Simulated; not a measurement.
# AlGa2P3: properties of a relaxed candidate, part 3 of 3

Aim: for this structure of AlGa2P3, compute bands, density of states and charges, tighten the relaxation, test it by its phonons and get its elastic tensor.

DFT PBE, scalar-relativistic, plane waves, PAW. The steps go on from the part before.

**6. Linear response at Γ**

Contents of input.yaml:

```yaml
crystal:
  lattice:
    - [3.894446388, 0.0, 0.0]
    - [-1.947223194, 3.3726895056, 0.0]
    - [0.0, 0.0, 9.5373961409]
  atoms:
    - { symbol: Al, position: [0.3333333333, 0.6666666667, 0.6669381889] }
    - { symbol: Ga, position: [0.0, 0.0, 5.42708e-05] }
    - { symbol: Ga, position: [0.6666666667, 0.3333333333, 0.3331969565] }
    - { symbol: P, position: [0.0, 0.0, 0.7493375878] }
    - { symbol: P, position: [0.3333333333, 0.6666666667, 0.4170768161] }
    - { symbol: P, position: [0.6666666667, 0.3333333333, 0.08339618] }
basis:
  ecutwfc: 420
kpoints:
  mp_grid: { grid: [12, 12, 4] }
hamiltonian:
  xc: pbe
scf:
  occupations: { method: fixed }
output:
  eigenvalues: true
phonons:
  method: dfpt
  dielectric: true
  rigid_motions: translations
  eigenvectors: true
```

Launch:

```
$ dft run input.yaml --threads 1 --pin off --max-ram 2560MiB --backend cpu --events-out ev --progress --plain --runs-dir out
```

What it wrote:

```text
Warning: RAYON_NUM_THREADS=1 ignored (pool sized by the plan → 1); use --threads N
Engine: dft, x86_64-unknown-linux-gnu
Pseudopotentials: kind: paw
Pseudopotential: Al, paw, valence charge 3, recommended cutoff 420 eV (normal), Al.paw
Pseudopotential: Ga, paw, valence charge 13, recommended cutoff 420 eV (normal), Ga.paw
Pseudopotential: P, paw, valence charge 5, recommended cutoff 420 eV (normal), P.paw
Functional definition: PBE
  parameter kappa = 0.804
  parameter beta = 0.06672455060314922
  exchange = pbe_x(kappa = kappa, mu = beta*pi^2/3)
  correlation = pbe_c(beta = beta)
Crystal: 6 atoms, lattice volume = 125.271 Å³
Basis set: ecut = 420 eV, 2515 PW (Γ), exchange–correlation on 54×54×128 points (8 copies of the dense FFT grid, shifted against one another)
Bands: 28, of which v1, the nominal top of the filled ones, is band 22 counted from 1 (21 counted from 0)
Symmetry: 6 space group operations
k-points: 164 of 576 (irreducible under 2 space group operations, time reversal used)
Non-local potential: Al, projectors of the file, l = 0: 2, l = 1: 2, l = 2: 1
Non-local potential: Ga, projectors of the file, l = 0: 2, l = 1: 2, l = 2: 3, l = 3: 1
Non-local potential: P, projectors of the file, l = 0: 2, l = 1: 2, l = 2: 2
PAW form: soft (Blöchl's): semilocal exchange-correlation on the pseudo side does not see the compensation charge
PAW one-centre angular grid: Al, 110 points (default); XC on 64 Gauss nodes
PAW one-centre angular grid: Ga, 590 points (default); XC on 64 Gauss nodes
PAW one-centre angular grid: P, 110 points (default); XC on 64 Gauss nodes
Initial density: superposition of atomic densities (neutral atoms: chi_scale 0, normalization atom), corrected by the library's trained network
Initial wavefunctions: pseudopotential atomic-orbital guess
Functional: x = pbe(κ = 0.804, μ = 0.2195149727645171), c = pbe(β = 0.06672455060314922)
SCF iter   1: F=—  HF=-10373.559401 eV  |F-HF|=—  |Δ(HF+E_count)|=         —  Δρ=1.49e-3  dr2=6.13e-3  ethr=1.77e-3  ⟨swp⟩=5.4  Hψ=18982  notcnv=0  defer=522
preconditioner: auto → Resta (q_TF=auto, 2.292 Å⁻¹)  ε∞=3.9  [insulator: Δε(μ)=1.640 eV  Ē_g=12.844 eV  n_scr=36 (ndim 8)  ℏωp=22.0 eV  f_vac=0.002  ε∞_Penn≈3.9]
SCF iter   2: F=—  HF=-10373.554537 eV  |F-HF|=—  |Δ(HF+E_count)|=   4.86e-3  Δρ=9.15e-4  dr2=1.39e-3  ethr=1.39e-5  ⟨swp⟩=3.0  Hψ=10718  notcnv=0  defer=656
SCF iter   3: F=—  HF=-10373.554479 eV  |F-HF|=—  |Δ(HF+E_count)|=   5.79e-5  Δρ=3.99e-4  dr2=3.24e-4  ethr=3.16e-6  ⟨swp⟩=2.0  Hψ=8258  notcnv=0  defer=656
SCF iter   4: F=—  HF=-10373.554478 eV  |F-HF|=—  |Δ(HF+E_count)|=   5.88e-7  Δρ=1.57e-4  dr2=4.79e-5  ethr=7.35e-7  ⟨swp⟩=2.0  Hψ=8069  notcnv=0  defer=656
SCF iter   5: F=—  HF=-10373.554517 eV  |F-HF|=—  |Δ(HF+E_count)|=   3.87e-5  Δρ=4.50e-5  dr2=3.80e-6  ethr=1.09e-7  ⟨swp⟩=3.0  Hψ=7939  notcnv=0  defer=646
SCF iter   6: F=—  HF=-10373.554523 eV  |F-HF|=—  |Δ(HF+E_count)|=   6.26e-6  Δρ=1.46e-5  dr2=4.15e-7  ethr=8.63e-9  ⟨swp⟩=2.0  Hψ=7964  notcnv=0  defer=639
SCF iter   7: F=—  HF=-10373.554523 eV  |F-HF|=—  |Δ(HF+E_count)|=   1.22e-7  Δρ=5.55e-6  dr2=3.00e-8  ethr=9.44e-10  ⟨swp⟩=2.0  Hψ=7931  notcnv=0  defer=639
SCF iter   8: F=—  HF=-10373.554523 eV  |F-HF|=—  |Δ(HF+E_count)|=   1.29e-8  Δρ=2.21e-6  dr2=6.10e-9  ethr=6.83e-11  ⟨swp⟩=2.0  Hψ=7924  notcnv=0  defer=639
SCF iter   9: F=—  HF=-10373.554523 eV  |F-HF|=—  |Δ(HF+E_count)|=   3.48e-9  Δρ=6.17e-7  dr2=4.21e-10  ethr=1.39e-11  ⟨swp⟩=2.0  Hψ=7924  notcnv=0  defer=639
SCF iter  10: F=-10373.554523 eV  HF=-10373.554523 eV  |F-HF|=4.55e-11  |Δ(HF+E_count)|=  6.82e-10  Δρ=1.41e-7  dr2=4.78e-11  ethr=1.00e-12  ⟨swp⟩=16.6  Hψ=35276  notcnv=0
SCF 1 converged in 10 iterations: F = -10373.554523 eV  dr2 = 4.78e-11
DFPT response loops at Γ: preconditioner auto → Resta (q_TF=auto, 2.292 Å⁻¹)  ε∞=6.0 (no band partly filled); β = 1.00, the filter's whole step (`scf.mixing.beta` (0.50) is not read by the response loops at its default; to damp them type it under 1.00, their step now; it binds the ground state too); Broyden in place of MSR1
the run's response loops start from zero, take more passes and end by a threshold: the memory limit or budget leaves too little room for the subspace of the ground state's own states beside the solves, or none could be made (phonons.method)
WARN: field response: the 12×12×4 k-mesh looks too coarse for the field response at k = (0.0000, 0.0000, 0.0000), direct gap 1.757 eV: take ε∞, Z* and everything formed from them as unconverged in the mesh. The response there varies over an interband length of 3.42 Å as this mesh's differences read it, which a coarse mesh reads short; the mesh's real-space period, 38.1 Å, is under 14 times that, 47.9 Å: for the points inside a basis there was no room: the run's memory limit does not hold the making of the basis; else type a denser kpoints.mp_grid, and compare
```

Wall time 15 min (1 thread of AMD EPYC 7R43 (Zen 3), shared host).

Time ran out before the run ended; nothing from it is used below.

**7. Strained cells: the elastic tensor**

Changes to input.yaml since step 6:

```diff
@@ -21,7 +21,8 @@
 output:
+  forces: true
+  stress: true
   eigenvalues: true
-phonons:
-  method: dfpt
-  dielectric: true
-  rigid_motions: translations
-  eigenvectors: true
+  polarization: {}
+elastic:
+  mode: relaxed_ion
+  stencil: two_point
```

Launch:

```
$ dft run input.yaml --threads 1 --pin off --max-ram 2560MiB --backend cpu --events-out ev --progress --plain --runs-dir out
```

What it wrote:

```text
Warning: RAYON_NUM_THREADS=1 ignored (pool sized by the plan → 1); use --threads N
[... 10 set-up lines as earlier in the session ...]
Crystal: 6 atoms, lattice volume = 125.271 Å³
Basis set: ecut = 420 eV, 2515 PW (Γ), exchange–correlation on 54×54×128 points (8 copies of the dense FFT grid, shifted against one another)
Bands: 28, of which v1, the nominal top of the filled ones, is band 22 counted from 1 (21 counted from 0)
[... 2 set-up lines as earlier in the session ...]
k-points: 69 of 576 (time reversal used)
[... 10 set-up lines as earlier in the session ...]
SCF iter   1: F=—  HF=-10373.559428 eV  |F-HF|=—  |Δ(HF+E_count)|=         —  Δρ=1.49e-3  dr2=6.14e-3  ethr=1.77e-3  ⟨swp⟩=5.4  Hψ=7976  notcnv=0  defer=223
preconditioner: auto → Resta (q_TF=auto, 2.292 Å⁻¹)  ε∞=3.9  [insulator: Δε(μ)=1.640 eV  Ē_g=12.843 eV  n_scr=36 (ndim 8)  ℏωp=22.0 eV  f_vac=0.002  ε∞_Penn≈3.9]
SCF iter   2: F=—  HF=-10373.554549 eV  |F-HF|=—  |Δ(HF+E_count)|=   4.88e-3  Δρ=9.11e-4  dr2=1.38e-3  ethr=1.40e-5  ⟨swp⟩=3.0  Hψ=4515  notcnv=0  defer=276
SCF iter   3: F=—  HF=-10373.554495 eV  |F-HF|=—  |Δ(HF+E_count)|=   5.38e-5  Δρ=3.99e-4  dr2=3.22e-4  ethr=3.14e-6  ⟨swp⟩=2.0  Hψ=3476  notcnv=0  defer=276
SCF iter   4: F=—  HF=-10373.554493 eV  |F-HF|=—  |Δ(HF+E_count)|=   1.90e-6  Δρ=1.57e-4  dr2=4.80e-5  ethr=7.32e-7  ⟨swp⟩=2.0  Hψ=3394  notcnv=0  defer=276
SCF iter   5: F=—  HF=-10373.554516 eV  |F-HF|=—  |Δ(HF+E_count)|=   2.31e-5  Δρ=4.49e-5  dr2=3.72e-6  ethr=1.09e-7  ⟨swp⟩=3.0  Hψ=3346  notcnv=0  defer=270
SCF iter   6: F=—  HF=-10373.554523 eV  |F-HF|=—  |Δ(HF+E_count)|=   6.78e-6  Δρ=1.41e-5  dr2=3.48e-7  ethr=8.45e-9  ⟨swp⟩=2.0  Hψ=3360  notcnv=0  defer=266
SCF iter   7: F=—  HF=-10373.554523 eV  |F-HF|=—  |Δ(HF+E_count)|=   1.19e-7  Δρ=5.61e-6  dr2=3.12e-8  ethr=7.92e-10  ⟨swp⟩=2.1  Hψ=3341  notcnv=0  defer=266
SCF iter   8: F=—  HF=-10373.554523 eV  |F-HF|=—  |Δ(HF+E_count)|=   7.18e-9  Δρ=2.01e-6  dr2=5.64e-9  ethr=7.10e-11  ⟨swp⟩=2.0  Hψ=3336  notcnv=0  defer=266
SCF iter   9: F=—  HF=-10373.554523 eV  |F-HF|=—  |Δ(HF+E_count)|=   4.12e-9  Δρ=5.77e-7  dr2=3.99e-10  ethr=1.28e-11  ⟨swp⟩=2.0  Hψ=3336  notcnv=0  defer=266
SCF iter  10: F=—  HF=-10373.554523 eV  |F-HF|=—  |Δ(HF+E_count)|=  6.80e-10  Δρ=1.42e-7  dr2=4.79e-11  ethr=9.06e-13 (applied; sched 1.00e-12)  ⟨swp⟩=3.0  Hψ=4105  notcnv=0  defer=266
SCF iter  11: F=—  HF=-10373.554523 eV  |F-HF|=—  |Δ(HF+E_count)|=  6.18e-11  Δρ=5.28e-8  dr2=7.05e-12  ethr=1.09e-13 (applied; sched 1.00e-12)  ⟨swp⟩=2.0  Hψ=2631  notcnv=0  defer=266
SCF iter  12: F=—  HF=-10373.554523 eV  |F-HF|=—  |Δ(HF+E_count)|=  5.46e-12  Δρ=2.17e-8  dr2=8.51e-13  ethr=1.60e-14 (applied; sched 1.00e-12)  ⟨swp⟩=2.0  Hψ=3337  notcnv=0  defer=266
SCF iter  13: F=-10373.554523 eV  HF=-10373.554523 eV  |F-HF|=0.00e0  |Δ(HF+E_count)|=  1.82e-12  Δρ=4.84e-9  dr2=3.94e-14  ethr=1.00e-12  ⟨swp⟩=12.2  Hψ=12728  notcnv=0
SCF 1 converged in 13 iterations: F = -10373.554523 eV  dr2 = 3.94e-14
relax step   1: F+E_penalty+E_count = -10373.55452331 eV  Δ(F+E_penalty+E_count) = +0.000e0 eV  max|allowed force component| = 6.549e-4 eV/Å  Δτ_max = 0.0000 Å  (13 SCF iters, accepted)
[... 2 set-up lines as earlier in the session ...]
iter 1 solved again at ethr=4.01e-7 eV; its pass at ethr=3.10e-3 eV (dr2=1.76e-4 eV) is discarded
SCF iter   1: F=—  HF=-10373.554540 eV  |F-HF|=—  |Δ(HF+E_count)|=         —  Δρ=6.78e-5  dr2=2.84e-6  ethr=4.01e-7  ⟨swp⟩=4.3  Hψ=14080  notcnv=0  defer=276
preconditioner: auto → Resta (q_TF=auto, 2.292 Å⁻¹)  ε∞=3.9  [insulator: Δε(μ)=1.648 eV  Ē_g=12.836 eV  n_scr=36 (ndim 8)  ℏωp=22.0 eV  f_vac=0.000  ε∞_Penn≈3.9]
SCF iter   2: F=—  HF=-10373.554523 eV  |F-HF|=—  |Δ(HF+E_count)|=   1.64e-5  Δρ=2.98e-5  dr2=4.84e-7  ethr=6.44e-9  ⟨swp⟩=2.0  Hψ=3237  notcnv=0  defer=276
SCF iter   3: F=—  HF=-10373.554523 eV  |F-HF|=—  |Δ(HF+E_count)|=   1.47e-7  Δρ=1.76e-6  dr2=3.54e-9  ethr=1.10e-9  ⟨swp⟩=2.0  Hψ=3325  notcnv=0  defer=276
SCF iter   4: F=—  HF=-10373.554523 eV  |F-HF|=—  |Δ(HF+E_count)|=   1.02e-8  Δρ=9.23e-7  dr2=9.75e-10  ethr=8.03e-12  ⟨swp⟩=3.0  Hψ=3641  notcnv=0  defer=276
SCF iter   5: F=—  HF=-10373.554523 eV  |F-HF|=—  |Δ(HF+E_count)|=   1.49e-9  Δρ=6.27e-7  dr2=2.91e-10  ethr=2.22e-12  ⟨swp⟩=2.0  Hψ=3336  notcnv=0  defer=276
SCF iter   6: F=—  HF=-10373.554523 eV  |F-HF|=—  |Δ(HF+E_count)|=  3.02e-10  Δρ=1.15e-7  dr2=1.59e-11  ethr=6.62e-13 (applied; sched 1.00e-12)  ⟨swp⟩=2.0  Hψ=3332  notcnv=0  defer=276
SCF iter   7: F=—  HF=-10373.554523 eV  |F-HF|=—  |Δ(HF+E_count)|=  3.64e-12  Δρ=4.38e-8  dr2=3.42e-12  ethr=3.62e-14 (applied; sched 1.00e-12)  ⟨swp⟩=2.0  Hψ=3267  notcnv=0  defer=276
SCF iter   8: F=—  HF=-10373.554523 eV  |F-HF|=—  |Δ(HF+E_count)|=  3.64e-12  Δρ=1.12e-8  dr2=2.74e-13  ethr=7.77e-15 (applied; sched 1.00e-12)  ⟨swp⟩=2.0  Hψ=2611  notcnv=0  defer=276
SCF iter   9: F=-10373.554523 eV  HF=-10373.554523 eV  |F-HF|=0.00e0  |Δ(HF+E_count)|=  3.64e-12  Δρ=3.92e-9  dr2=2.49e-14  ethr=1.00e-12  ⟨swp⟩=4.9  Hψ=6827  notcnv=0
SCF 2 converged in 9 iterations: F = -10373.554523 eV  dr2 = 2.49e-14
relax step   2: F+E_penalty+E_count = -10373.55452334 eV  Δ(F+E_penalty+E_count) = -3.124e-8 eV  max|allowed force component| = 2.057e-4 eV/Å  Δτ_max = 0.0000 Å  (9 SCF iters, accepted)
[... 1 set-up line as earlier in the session ...]
iter 1 solved again at ethr=2.18e-11 eV; its pass at ethr=3.10e-3 eV (dr2=9.60e-9 eV) is discarded
SCF iter   1: F=—  HF=-10373.554539 eV  |F-HF|=—  |Δ(HF+E_count)|=         —  Δρ=2.94e-6  dr2=1.23e-8  ethr=2.18e-11  ⟨swp⟩=3.0  Hψ=8464  notcnv=0  defer=250
preconditioner: auto → Resta (q_TF=auto, 2.292 Å⁻¹)  ε∞=3.9  [insulator: Δε(μ)=1.648 eV  Ē_g=12.833 eV  n_scr=36 (ndim 8)  ℏωp=22.0 eV  f_vac=0.000  ε∞_Penn≈3.9]
SCF iter   2: F=—  HF=-10373.554523 eV  |F-HF|=—  |Δ(HF+E_count)|=   1.56e-5  Δρ=1.57e-6  dr2=5.13e-9  ethr=2.18e-11  ⟨swp⟩=4.0  Hψ=4086  notcnv=0  defer=250
SCF iter   3: F=—  HF=-10373.554523 eV  |F-HF|=—  |Δ(HF+E_count)|=  4.84e-10  Δρ=1.10e-6  dr2=1.86e-9  ethr=1.17e-11  ⟨swp⟩=1.2  Hψ=1839  notcnv=0  defer=250
SCF iter   4: F=—  HF=-10373.554523 eV  |F-HF|=—  |Δ(HF+E_count)|=  1.55e-10  Δρ=3.24e-7  dr2=1.32e-10  ethr=4.24e-12  ⟨swp⟩=2.0  Hψ=2293  notcnv=0  defer=250
SCF iter   5: F=—  HF=-10373.554523 eV  |F-HF|=—  |Δ(HF+E_count)|=  1.82e-12  Δρ=8.07e-8  dr2=6.31e-12  ethr=3.00e-13 (applied; sched 1.00e-12)  ⟨swp⟩=2.0  Hψ=3264  notcnv=0  defer=250
SCF iter   6: F=—  HF=-10373.554523 eV  |F-HF|=—  |Δ(HF+E_count)|=  7.28e-12  Δρ=2.43e-8  dr2=7.36e-13  ethr=1.43e-14 (applied; sched 1.00e-12)  ⟨swp⟩=2.1  Hψ=3348  notcnv=0  defer=250
SCF iter   7: F=-10373.554523 eV  HF=-10373.554523 eV  |F-HF|=1.82e-12  |Δ(HF+E_count)|=    0.00e0  Δρ=6.55e-9  dr2=6.64e-14  ethr=1.00e-12  ⟨swp⟩=3.7  Hψ=7814  notcnv=0
SCF 3 converged in 7 iterations: F = -10373.554523 eV  dr2 = 6.64e-14
relax step   3: F+E_penalty+E_count = -10373.55452334 eV  Δ(F+E_penalty+E_count) = -4.760e-9 eV  max|allowed force component| = 1.645e-5 eV/Å  Δτ_max = 0.0000 Å  (7 SCF iters, accepted)
[... 32 lines left out ...]
relax step   1: F+E_penalty+E_count = -10373.55425378 eV  Δ(F+E_penalty+E_count) = +0.000e0 eV  max|allowed force component| = 1.304e-2 eV/Å  Δτ_max = 0.0000 Å  (12 SCF iters, accepted)
[... 12 lines left out ...]
relax step   2: F+E_penalty+E_count = -10373.55428130 eV  Δ(F+E_penalty+E_count) = -2.753e-5 eV  max|allowed force component| = 4.760e-3 eV/Å  Δτ_max = 0.0006 Å  (9 SCF iters, accepted)
[... 11 lines left out ...]
relax step   3: F+E_penalty+E_count = -10373.55428607 eV  Δ(F+E_penalty+E_count) = -4.768e-6 eV  max|allowed force component| = 3.989e-4 eV/Å  Δτ_max = 0.0004 Å  (9 SCF iters, accepted)
[... 10 lines left out ...]
relax step   4: F+E_penalty+E_count = -10373.55428608 eV  Δ(F+E_penalty+E_count) = -1.197e-8 eV  max|allowed force component| = 3.074e-4 eV/Å  Δτ_max = 0.0001 Å  (9 SCF iters, accepted)
SCF iter   1: F=—  HF=-10373.554301 eV  |F-HF|=—  |Δ(HF+E_count)|=         —  Δρ=4.14e-6  dr2=2.31e-8  ethr=1.31e-10  ⟨swp⟩=5.5  Hψ=21174  notcnv=0  defer=463
SCF iter   2: F=—  HF=-10373.554286 eV  |F-HF|=—  |Δ(HF+E_count)|=   1.46e-5  Δρ=1.48e-6  dr2=5.08e-9  ethr=5.25e-11  ⟨swp⟩=3.1  Hψ=10470  notcnv=0  defer=464
SCF iter   3: F=—  HF=-10373.554286 eV  |F-HF|=—  |Δ(HF+E_count)|=  5.22e-10  Δρ=9.84e-7  dr2=1.52e-9  ethr=1.16e-11  ⟨swp⟩=2.0  Hψ=4876  notcnv=0  defer=464
SCF iter   4: F=—  HF=-10373.554286 eV  |F-HF|=—  |Δ(HF+E_count)|=  1.06e-10  Δρ=1.94e-7  dr2=5.56e-11  ethr=3.45e-12  ⟨swp⟩=2.2  Hψ=5962  notcnv=0  defer=464
SCF iter   5: F=—  HF=-10373.554286 eV  |F-HF|=—  |Δ(HF+E_count)|=  3.64e-12  Δρ=1.36e-7  dr2=2.79e-11  ethr=1.26e-13 (applied; sched 1.00e-12)  ⟨swp⟩=2.0  Hψ=7954  notcnv=0  defer=464
SCF iter   6: F=—  HF=-10373.554286 eV  |F-HF|=—  |Δ(HF+E_count)|=  5.46e-12  Δρ=8.35e-8  dr2=9.17e-12  ethr=6.34e-14 (applied; sched 1.00e-12)  ⟨swp⟩=2.1  Hψ=7226  notcnv=0  defer=464
SCF iter   7: F=—  HF=-10373.554286 eV  |F-HF|=—  |Δ(HF+E_count)|=  1.82e-12  Δρ=3.29e-8  dr2=1.43e-12  ethr=2.08e-14 (applied; sched 1.00e-12)  ⟨swp⟩=3.0  Hψ=7985  notcnv=0  defer=464
SCF iter   8: F=—  HF=-10373.554286 eV  |F-HF|=—  |Δ(HF+E_count)|=    0.00e0  Δρ=8.62e-9  dr2=1.09e-13  ethr=3.26e-15 (applied; sched 1.00e-12)  ⟨swp⟩=2.0  Hψ=5511  notcnv=0  defer=464
SCF iter   9: F=-10373.554286 eV  HF=-10373.554286 eV  |F-HF|=1.82e-12  |Δ(HF+E_count)|=  1.82e-12  Δρ=1.85e-9  dr2=6.62e-15  ethr=1.00e-12  ⟨swp⟩=4.4  Hψ=14111  notcnv=0
SCF 9 converged in 9 iterations: F = -10373.554286 eV  dr2 = 6.62e-15
relax step   5: F+E_penalty+E_count = -10373.55428609 eV  Δ(F+E_penalty+E_count) = -1.207e-8 eV  max|allowed force component| = 4.984e-6 eV/Å  Δτ_max = 0.0000 Å  (9 SCF iters, accepted)
iter 1 solved again at ethr=2.15e-11 eV; its pass at ethr=3.10e-3 eV (dr2=9.47e-9 eV) is discarded
SCF iter   1: F=—  HF=-10373.554301 eV  |F-HF|=—  |Δ(HF+E_count)|=         —  Δρ=2.96e-6  dr2=1.27e-8  ethr=2.15e-11  ⟨swp⟩=3.0  Hψ=18232  notcnv=0  defer=448
SCF iter   2: F=—  HF=-10373.554286 eV  |F-HF|=—  |Δ(HF+E_count)|=   1.46e-5  Δρ=1.40e-6  dr2=4.74e-9  ethr=2.15e-11  ⟨swp⟩=4.0  Hψ=9925  notcnv=0  defer=448
SCF iter   3: F=—  HF=-10373.554286 eV  |F-HF|=—  |Δ(HF+E_count)|=  4.71e-10  Δρ=9.41e-7  dr2=1.59e-9  ethr=1.08e-11  ⟨swp⟩=1.2  Hψ=4355  notcnv=0  defer=448
SCF iter   4: F=—  HF=-10373.554286 eV  |F-HF|=—  |Δ(HF+E_count)|=  1.15e-10  Δρ=6.15e-7  dr2=5.62e-10  ethr=3.60e-12  ⟨swp⟩=1.3  Hψ=4384  notcnv=0  defer=448
SCF iter   5: F=—  HF=-10373.554286 eV  |F-HF|=—  |Δ(HF+E_count)|=  1.46e-11  Δρ=4.53e-7  dr2=2.96e-10  ethr=1.28e-12  ⟨swp⟩=1.5  Hψ=4508  notcnv=0  defer=448
SCF iter   6: F=—  HF=-10373.554286 eV  |F-HF|=—  |Δ(HF+E_count)|=  3.64e-12  Δρ=3.55e-7  dr2=1.83e-10  ethr=6.74e-13 (applied; sched 1.00e-12)  ⟨swp⟩=1.5  Hψ=4470  notcnv=0  defer=448
SCF iter   7: F=—  HF=-10373.554286 eV  |F-HF|=—  |Δ(HF+E_count)|=  7.28e-12  Δρ=2.85e-7  dr2=1.18e-10  ethr=4.16e-13 (applied; sched 1.00e-12)  ⟨swp⟩=1.6  Hψ=4520  notcnv=0  defer=448
SCF iter   8: F=—  HF=-10373.554286 eV  |F-HF|=—  |Δ(HF+E_count)|=  1.82e-12  Δρ=1.88e-7  dr2=5.18e-11  ethr=2.69e-13 (applied; sched 1.00e-12)  ⟨swp⟩=1.6  Hψ=4580  notcnv=0  defer=448
Step cancelled. What follows is not a result of the run: it is the report of the last solve that finished, which converged after 9 SCF iterations.
Free energy (F): -10373.554286 eV
Harris-Foulkes:  -10373.554286 eV  (|F-HF|=1.82e-12)
Internal energy: -10373.554286 eV  (E = F + TS)
E sigma→0 (E₀):  -10373.554286 eV
Fermi energy:    6.115118 eV
--- Per-component energies (eV) ---
  E_band       = -133.506845
  E_kinetic    = 463.991653
  E_local      = -5249.083082  (includes V_loc(G=0)·N_el)
  E_nonlocal   = 962.230803
  E_hartree    = 2433.051550
  E_xc         = -361.898027
  E_vxc        = -326.538837  (∫ρ·V_xc dr)
  E_paw        = -6154.070806  (= ΣΔE_a)
  E_vpaw       = -850.210299  (= ΣTr[D̂ρ^β])
  E_aug_tail   = -0.000183  (compensation charges beyond the density's cutoff)
  E_ewald      = -2467.776194
  E_smearing   = -0.000000  (= −TS)
  E_closure    = 0.000000  (closes the sum)
  Σ components = -10373.554286   (vs F -10373.554286, Δ=0.00e0)
--- Forces (eV/Å), atoms counted from 1 ---
  atom   1  Al     0.00000000     0.00000388     0.00000211
  atom   2  Ga     0.00000000    -0.00000332    -0.00000452
  atom   3  Ga     0.00000000    -0.00000057     0.00000492
  atom   4  P      0.00000000     0.00000128     0.00000100
  atom   5  P      0.00000000    -0.00000305     0.00000018
  atom   6  P      0.00000000     0.00000177    -0.00000090
  max |Σ_I F_I| component: 2.79e-6 eV/Å
End of that report.
Error: SIGTERM received: cancelled by the caller after 8 completed SCF iterations
```

Run time: 8.6 min. Hardware: 1 thread of AMD EPYC 7R43 (Zen 3), shared host.

The run hit its time limit, so its numbers aren't used.

**8. Summary of results**

This closing draws on all 3 parts.

| quantity | value |
| --- | --- |
| gap | 1.64 eV, indirect on the path |
| Bader charges | Al +2.09, Ga +0.84, P -1.78 to -0.84 e |

What this shows: The gap is 1.64 eV, with the valence top at Γ and the conduction bottom at M on the path. Of the projected weight, the top eV of the valence band is P 3p (79 %), and the lowest eV of the conduction band Ga 4p (23 %) and P 3p (22 %). The charge transfer is moderate (2.1 e by Bader), and the ELF peak of 0.95 on the Al–P line shows directed, polar covalent bonding.
